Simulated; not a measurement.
Crystal: PtRh3.

```
CELL_PARAMETERS angstrom
3.84048 0.00000 0.00000
0.00000 3.84048 0.00000
0.00000 0.00000 3.84048
ATOMIC_POSITIONS crystal
Pt 0.50000 0.50000 0.50000
Rh 0.00000 0.00000 0.50000
Rh 0.00000 0.50000 0.00000
Rh 0.50000 0.00000 0.00000
```

The cell comes from a database or a generator and needn't be the stable form of this composition.

Base run:

* Program: an electronic-structure code
* Functional: PBEsol
* Potentials or basis: all-electron LAPW, scalar-relativistic
* Cutoff: 257 eV
* Density cutoff: 1029 eV
* Basis error allowed: 0.002 eV/atom
* k mesh: 7 × 7 × 7
* Occupations: fermi-dirac, width 0.05 eV
* Spin: no spin polarisation

Its results: pressure -5.9 GPa.

Q: The run is repeated on the same cell with these changes: functional from PBEsol to LDA. What comes out?

A: Pressure -11.8 GPa.

LDA binds more tightly than PBEsol, so the same cell stands under less pressure.

Not every run made on this cell is shown here.

Wall times with 4 atoms in the input: PBEsol band structure, 14 s; LDA band structure, 16 s. They ran on 2 threads of Intel Xeon 6975P-C (Granite Rapids). Each time covers all that its run computed. The hosts were shared with other jobs. The program was a development build.
